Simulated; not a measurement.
**Si2GeH (quartet): correlated methods under varied settings**

What do other methods and options give for Si2GeH (quartet) at this geometry, and how long do they take?

The runs use an electronic-structure code, Gaussian basis; the settings change from run to run.

18 further runs of the same task are left out: 9 that didn't finish, 9 set aside as unsound or not needed. Runs told in other sessions of the task aren't counted.

### 1 What is computed

The geometry is a PBE0/def2-TZVP stationary point (not a proven minimum) of the parent state, kept for this charge and spin. No spin-orbit coupling is included. The filled d shell of Ge may be among the frozen orbitals whatever the setting's name suggests.

4 atoms, charge 0, spin multiplicity 4.

Atoms are counted from 1 here; the program's logs count them from 0.

Bond lengths: Ge1–Si2 2.208 Å, Ge1–Si3 2.436 Å, Si2–Si3 2.320 Å, Si2–H4 1.492 Å. Angles: Si2–Ge1–Si3 59.7°, Ge1–Si2–Si3 65.0°, Ge1–Si2–H4 166.2°, Si3–Si2–H4 128.8°, Ge1–Si3–Si2 55.3°.

### 2 CCSD(T) on ROHF/6-31G

in.yaml reads:

```yaml
crystal:
  periodic: [false, false, false]
  atoms:
    - {symbol: Ge, position_ang: [0.000000, -0.013103, 0.894450]}
    - {symbol: Si, position_ang: [0.000000, 1.131060, -0.994011]}
    - {symbol: Si, position_ang: [0.000000, -1.175645, -1.245854]}
    - {symbol: H, position_ang: [0.000000, 2.186645, -2.048862]}
basis:
  gaussian: {orbitals: 6-31G}
magnetization: {spin_polarized: false, initial_magnetization: 3}
correlation: {method: ccsd_t, electrons: outside_noble_gas}
scf: {lower_state_search: off}
output: {forces: true}
```

On the command line:

```sh
$ dft run in.yaml --threads 1 --pin off --events-out ev --progress --plain --max-ram 2393MiB
```

Output, cut to the lines that bear on the results:

```text
Functional definition: HF
  name "HF"
  cite "Fock, Z. Phys. 61, 126 (1930) doi:10.1007/BF01340294"
  parent pbe
[...]
562 factors; integrals over basis functions are off by at most 1.9e-4 eV
[...]
mean field -72198.23237328 eV, -2653.2361019986 hartree, gradient 7.9e-6 eV, S^2 3.750000; 0 other end points of the search recorded, 0 dependent functions left out
24 core orbitals not correlated: weight in the atoms' cores, before any rotation towards them, 0.999 or more for the frozen orbitals, at most 0.001 for the correlated occupied ones
reference -72198.23237328 eV, -2653.2361019986 hartree; 8, 5 occupied and 25, 28 virtual orbitals, 562 factors
second order -3.63208353 eV of doubles, -0.08648234 eV of singles
cycle   1  -4.11023931 eV  change   -3.9e-1 eV  update   9.0e-2
[...]
cycle  19  -4.43776686 eV  change    6.7e-7 eV  update   5.2e-7
perturbative correction -0.19406837 eV, -0.0071318809 hartree
[...]
Total energy: -72202.86420851 eV, -2653.4063188036 hartree
Atom 0 at     0.000000    -0.013103     0.894450 Å, force    -0.000000    -0.321150     2.798767 eV/Å
Atom 1 at     0.000000     1.131060    -0.994011 Å, force     0.000000     2.094533    -1.320880 eV/Å
Atom 2 at     0.000000    -1.175645    -1.245854 Å, force    -0.000000    -2.153863    -1.277964 eV/Å
Atom 3 at     0.000000     2.186645    -2.048862 Å, force    -0.000000     0.380480    -0.199923 eV/Å
Dipole moment:     0.000000     0.169957    -0.004187 e Å
Checks for a lower state left out: starts, cluster_reference, orbital_swaps, neighbouring_geometries, increment
```

Wall time 5.5 s (1 thread of Arm Neoverse V1, shared host).

From the report: correlation -4.6318 eV; T1 0.036; largest double amplitude 0.15.

### 3 BCCD(T) on UHF/cc-pVDZ

in.yaml reads:

```yaml
crystal:
  periodic: [false, false, false]
  atoms:
    - {symbol: Ge, position_ang: [0.000000, -0.013103, 0.894450]}
    - {symbol: Si, position_ang: [0.000000, 1.131060, -0.994011]}
    - {symbol: Si, position_ang: [0.000000, -1.175645, -1.245854]}
    - {symbol: H, position_ang: [0.000000, 2.186645, -2.048862]}
basis:
  gaussian: {orbitals: cc-pVDZ, point_charges: [{charge: -1.00, position_ang: [4.201, 0.691, -0.986]}]}
magnetization: {spin_polarized: true, initial_magnetization: 3}
correlation: {method: bccd_t, electrons: outside_noble_gas}
```

Launched as before.

Output, cut to the lines that bear on the results:

```text
Functional definition: HF
  name "HF"
  cite "Fock, Z. Phys. 61, 126 (1930) doi:10.1007/BF01340294"
  parent pbe
[...]
741 factors; integrals over basis functions are off by at most 1.1e-3 eV
[...]
mean field -72209.30943828 eV, -2653.6431766287 hartree, gradient 7.0e-6 eV, S^2 4.136627; 19 other end points of the search recorded, 0 dependent functions left out
determinant -72209.30943828 eV, -2653.6431766287 hartree, with singles and doubles -72216.40953113 eV, -2653.9041002284 hartree
determinant -72209.26848785 eV, -2653.6416717282 hartree, with singles and doubles -72216.38039402 eV, -2653.9030294595 hartree
determinant -72209.17130570 eV, -2653.6381003502 hartree, with singles and doubles -72216.43655910 eV, -2653.9050934882 hartree
determinant -72208.91847466 eV, -2653.6288089810 hartree, with singles and doubles -72215.79196320 eV, -2653.8814050259 hartree
[...]
determinant -72209.30943828 eV, -2653.6431766287 hartree, with singles and doubles -72216.43161086 eV, -2653.9049116437 hartree
determinant -72209.26848785 eV, -2653.6416717282 hartree, with singles and doubles -72216.41138055 eV, -2653.9041681935 hartree
determinant -72209.17130570 eV, -2653.6381003502 hartree, with singles and doubles -72216.43990813 eV, -2653.9052165626 hartree
24 core orbitals not correlated: weight in the atoms' cores, before any rotation towards them, 1.000 or more for the frozen orbitals, at most 0.000 for the correlated occupied ones
reference -72209.17130570 eV, -2653.6381003502 hartree; 8, 5 occupied and 36, 39 virtual orbitals, 741 factors
second order -6.36168245 eV of doubles, -0.00000000 eV of singles
cycle   1  -7.24719094 eV  change    2.1e-2 eV  update   1.2e-2
[...]
cycle  16  -7.25101984 eV  change    3.0e-6 eV  update   1.6e-5
perturbative correction -0.46430324 eV, -0.0170628294 hartree
Total energy: -72216.88662879 eV, -2653.9216332440 hartree
```

Wall time 66 s (1 thread of Arm Neoverse V1, shared host).

From the report: ⟨S²⟩ of the determinant 3.792 (pure quartet: 3.75); correlation -7.7153 eV; largest double amplitude 0.11.

### 4 BCCD on UHF/cc-pVDZ

in.yaml, as its differences from that of step 3:

```diff
@@ -8,4 +8,4 @@
 basis:
-  gaussian: {orbitals: cc-pVDZ, point_charges: [{charge: -1.00, position_ang: [4.201, 0.691, -0.986]}]}
+  gaussian: {orbitals: cc-pVDZ}
 magnetization: {spin_polarized: true, initial_magnetization: 3}
-correlation: {method: bccd_t, electrons: outside_noble_gas}
+correlation: {method: bccd, electrons: outside_noble_gas}
```

Launched as before.

Output, cut to the lines that bear on the results:

```text
Functional definition: HF
  name "HF"
  cite "Fock, Z. Phys. 61, 126 (1930) doi:10.1007/BF01340294"
  parent pbe
[...]
741 factors; integrals over basis functions are off by at most 1.1e-3 eV
[...]
mean field -72209.27725969 eV, -2653.6419940876 hartree, gradient 2.1e-6 eV, S^2 4.118565; 23 other end points of the search recorded, 0 dependent functions left out
determinant -72209.27725969 eV, -2653.6419940876 hartree, with singles and doubles -72216.38410259 eV, -2653.9031657469 hartree
determinant -72209.25476028 eV, -2653.6411672496 hartree, with singles and doubles -72216.37279541 eV, -2653.9027502157 hartree
determinant -72209.16694064 eV, -2653.6379399374 hartree, with singles and doubles -72216.41834399 eV, -2653.9044240952 hartree
determinant -72208.69009355 eV, -2653.6204161298 hartree, with singles and doubles -72215.70704918 eV, -2653.8782844931 hartree
[...]
determinant -72209.27725969 eV, -2653.6419940876 hartree, with singles and doubles -72216.40738212 eV, -2653.9040212538 hartree
determinant -72209.25476028 eV, -2653.6411672496 hartree, with singles and doubles -72216.39788192 eV, -2653.9036721280 hartree
determinant -72209.16694064 eV, -2653.6379399374 hartree, with singles and doubles -72216.42024921 eV, -2653.9044941107 hartree
determinant -72208.38643463 eV, -2653.6092568706 hartree, with singles and doubles -72215.79011204 eV, -2653.8813369967 hartree
24 core orbitals not correlated: weight in the atoms' cores, before any rotation towards them, 1.000 or more for the frozen orbitals, at most 0.000 for the correlated occupied ones
reference -72209.16694064 eV, -2653.6379399374 hartree; 8, 5 occupied and 36, 39 virtual orbitals, 741 factors
second order -6.35511744 eV of doubles, -0.00000000 eV of singles
cycle   1  -7.23184798 eV  change    2.1e-2 eV  update   1.1e-2
[...]
cycle  14  -7.23515356 eV  change    1.4e-6 eV  update   7.7e-6
Total energy: -72216.40209420 eV, -2653.9038269265 hartree
```

Run time: 81 s. Hardware: 1 thread of Arm Neoverse V1, shared host.

From the report: ⟨S²⟩ of the determinant 3.791 (pure quartet: 3.75); correlation -7.2352 eV; largest double amplitude 0.10.

### 5 CCSD on UHF/6-31G

in.yaml, as its differences from that of step 4:

```diff
@@ -8,4 +8,5 @@
 basis:
-  gaussian: {orbitals: cc-pVDZ}
+  gaussian: {orbitals: 6-31G}
 magnetization: {spin_polarized: true, initial_magnetization: 3}
-correlation: {method: bccd, electrons: outside_noble_gas}
+correlation: {method: ccsd, electrons: outside_noble_gas}
+output: {forces: true}
```

Launched as before.

Output, cut to the lines that bear on the results:

```text
Functional definition: HF
  name "HF"
  cite "Fock, Z. Phys. 61, 126 (1930) doi:10.1007/BF01340294"
  parent pbe
[...]
562 factors; integrals over basis functions are off by at most 1.9e-4 eV
[...]
mean field -72198.61643873 eV, -2653.2502161436 hartree, gradient 2.1e-6 eV, S^2 4.214055; 21 other end points of the search recorded, 0 dependent functions left out
determinant -72198.61643873 eV, -2653.2502161436 hartree, with singles and doubles -72202.64558314 eV, -2653.3982844694 hartree
determinant -72198.56974696 eV, -2653.2485002526 hartree, with singles and doubles -72202.61752503 eV, -2653.3972533528 hartree
determinant -72198.40002411 eV, -2653.2422630530 hartree, with singles and doubles -72202.67881857 eV, -2653.3995058488 hartree
determinant -72197.89302321 eV, -2653.2236311133 hartree, with singles and doubles -72202.01366722 eV, -2653.3750619877 hartree
[...]
24 core orbitals not correlated: weight in the atoms' cores, before any rotation towards them, 0.999 or more for the frozen orbitals, at most 0.001 for the correlated occupied ones
reference -72198.40002411 eV, -2653.2422630530 hartree; 8, 5 occupied and 25, 28 virtual orbitals, 562 factors
second order -3.52794630 eV of doubles, -0.00000000 eV of singles
cycle   1  -4.28061190 eV  change   -4.2e-7 eV  update   4.5e-6
[...]
cycle   3  -4.28061511 eV  change   -1.8e-7 eV  update   1.3e-6
[...]
Total energy: -72202.68063922 eV, -2653.3995727567 hartree
Atom 0 at     0.000000    -0.013103     0.894450 Å, force    -0.000000    -0.258304     2.681174 eV/Å
Atom 1 at     0.000000     1.131060    -0.994011 Å, force     0.000000     2.063193    -1.224713 eV/Å
Atom 2 at     0.000000    -1.175645    -1.245854 Å, force    -0.000000    -2.146888    -1.278071 eV/Å
Atom 3 at     0.000000     2.186645    -2.048862 Å, force    -0.000000     0.341999    -0.178391 eV/Å
Dipole moment:     0.000000     0.168126    -0.012811 e Å
```

It took 44 s on 1 thread of Arm Neoverse V1, shared host.

From the report: ⟨S²⟩ of the determinant 3.785 (pure quartet: 3.75); correlation -4.2806 eV; T1 0.026; largest double amplitude 0.15.

### 6 CCSD(T) on UHF/cc-pVDZ

in.yaml, as its differences from that of step 5:

```diff
@@ -8,5 +8,4 @@
 basis:
-  gaussian: {orbitals: 6-31G}
+  gaussian: {orbitals: cc-pVDZ}
 magnetization: {spin_polarized: true, initial_magnetization: 3}
-correlation: {method: ccsd, electrons: outside_noble_gas}
-output: {forces: true}
+correlation: {method: ccsd_t, electrons: valence}
```

Launched as before.

Output, cut to the lines that bear on the results:

```text
Functional definition: HF
  name "HF"
  cite "Fock, Z. Phys. 61, 126 (1930) doi:10.1007/BF01340294"
  parent pbe
[...]
741 factors; integrals over basis functions are off by at most 1.1e-3 eV
[...]
mean field -72209.27725969 eV, -2653.6419940876 hartree, gradient 2.1e-6 eV, S^2 4.118565; 23 other end points of the search recorded, 0 dependent functions left out
determinant -72209.27725969 eV, -2653.6419940876 hartree, with singles and doubles -72216.87718113 eV, -2653.9212860489 hartree
determinant -72209.25476028 eV, -2653.6411672496 hartree, with singles and doubles -72216.86402433 eV, -2653.9208025456 hartree
determinant -72209.16694064 eV, -2653.6379399374 hartree, with singles and doubles -72216.90992199 eV, -2653.9224892534 hartree
determinant -72208.69009355 eV, -2653.6204161298 hartree, with singles and doubles -72216.20204048 eV, -2653.8964750879 hartree
[...]
determinant -72209.27725969 eV, -2653.6419940876 hartree, with singles and doubles -72216.90040456 eV, -2653.9221394944 hartree
determinant -72209.25476028 eV, -2653.6411672496 hartree, with singles and doubles -72216.88948866 eV, -2653.9217383426 hartree
determinant -72209.16694064 eV, -2653.6379399374 hartree, with singles and doubles -72216.91180621 eV, -2653.9225584972 hartree
determinant -72208.38643463 eV, -2653.6092568706 hartree, with singles and doubles -72216.28308378 eV, -2653.8994533740 hartree
19 core orbitals not correlated: weight in the atoms' cores, before any rotation towards them, 1.000 or more for the frozen orbitals, at most 0.000 for the correlated occupied ones
reference -72209.16694064 eV, -2653.6379399374 hartree; 13, 10 occupied and 36, 39 virtual orbitals, 741 factors
second order -6.87598543 eV of doubles, -0.00000000 eV of singles
cycle   1  -7.74486531 eV  change    2.6e-7 eV  update   2.6e-6
perturbative correction -0.47218932 eV, -0.0173526376 hartree
Total energy: -72217.38399527 eV, -2653.9399111253 hartree
```

Wall time 1.8 min (1 thread of Arm Neoverse V1, shared host); peak memory 0.26 GiB.

From the report: ⟨S²⟩ of the determinant 3.791 (pure quartet: 3.75); correlation -8.2171 eV; T1 0.021; largest double amplitude 0.11.

### 7 The runs in one table

Where basis and cores are those of an earlier UCCSDT(Q)/cc-pVDZ run (-72216.9504 eV), and the records show the same count of frozen orbitals and kind of state, the miss against it is given; a blank cell means that this couldn't be shown.

```tsv
level	correlated	functions	energy (eV)	from UCCSDT(Q) (meV)	time
CCSD(T) on ROHF/6-31G	outside noble gas	57	-72202.8642		5.5 s
BCCD(T) on UHF/cc-pVDZ (beside a point charge)	outside noble gas	68	-72216.8866		66 s
BCCD on UHF/cc-pVDZ	outside noble gas	68	-72216.4021	548.3	81 s
CCSD on UHF/6-31G	outside noble gas	57	-72202.6806		44 s
CCSD(T) on UHF/cc-pVDZ	valence	68	-72217.3840		1.8 min
```

### 8 What came out

| quantity | value |
| --- | --- |
| runs | 5 |
| quickest | CCSD(T) on ROHF/6-31G, 5.5 s |
| slowest | CCSD(T) on UHF/cc-pVDZ, 1.8 min |

**Reading.** Total energies in different bases, with other cores or another treatment of relativity can't be set against each other. «valence» and «outside noble gas» are the program's key words; the logs give how many orbitals each freezes, and for Ga to Kr the 3d shell needn't follow the word's plain sense. CCSD(T) on UHF/cc-pVDZ took 20 times as long as CCSD(T) on ROHF/6-31G; the jobs differ in more than the method.
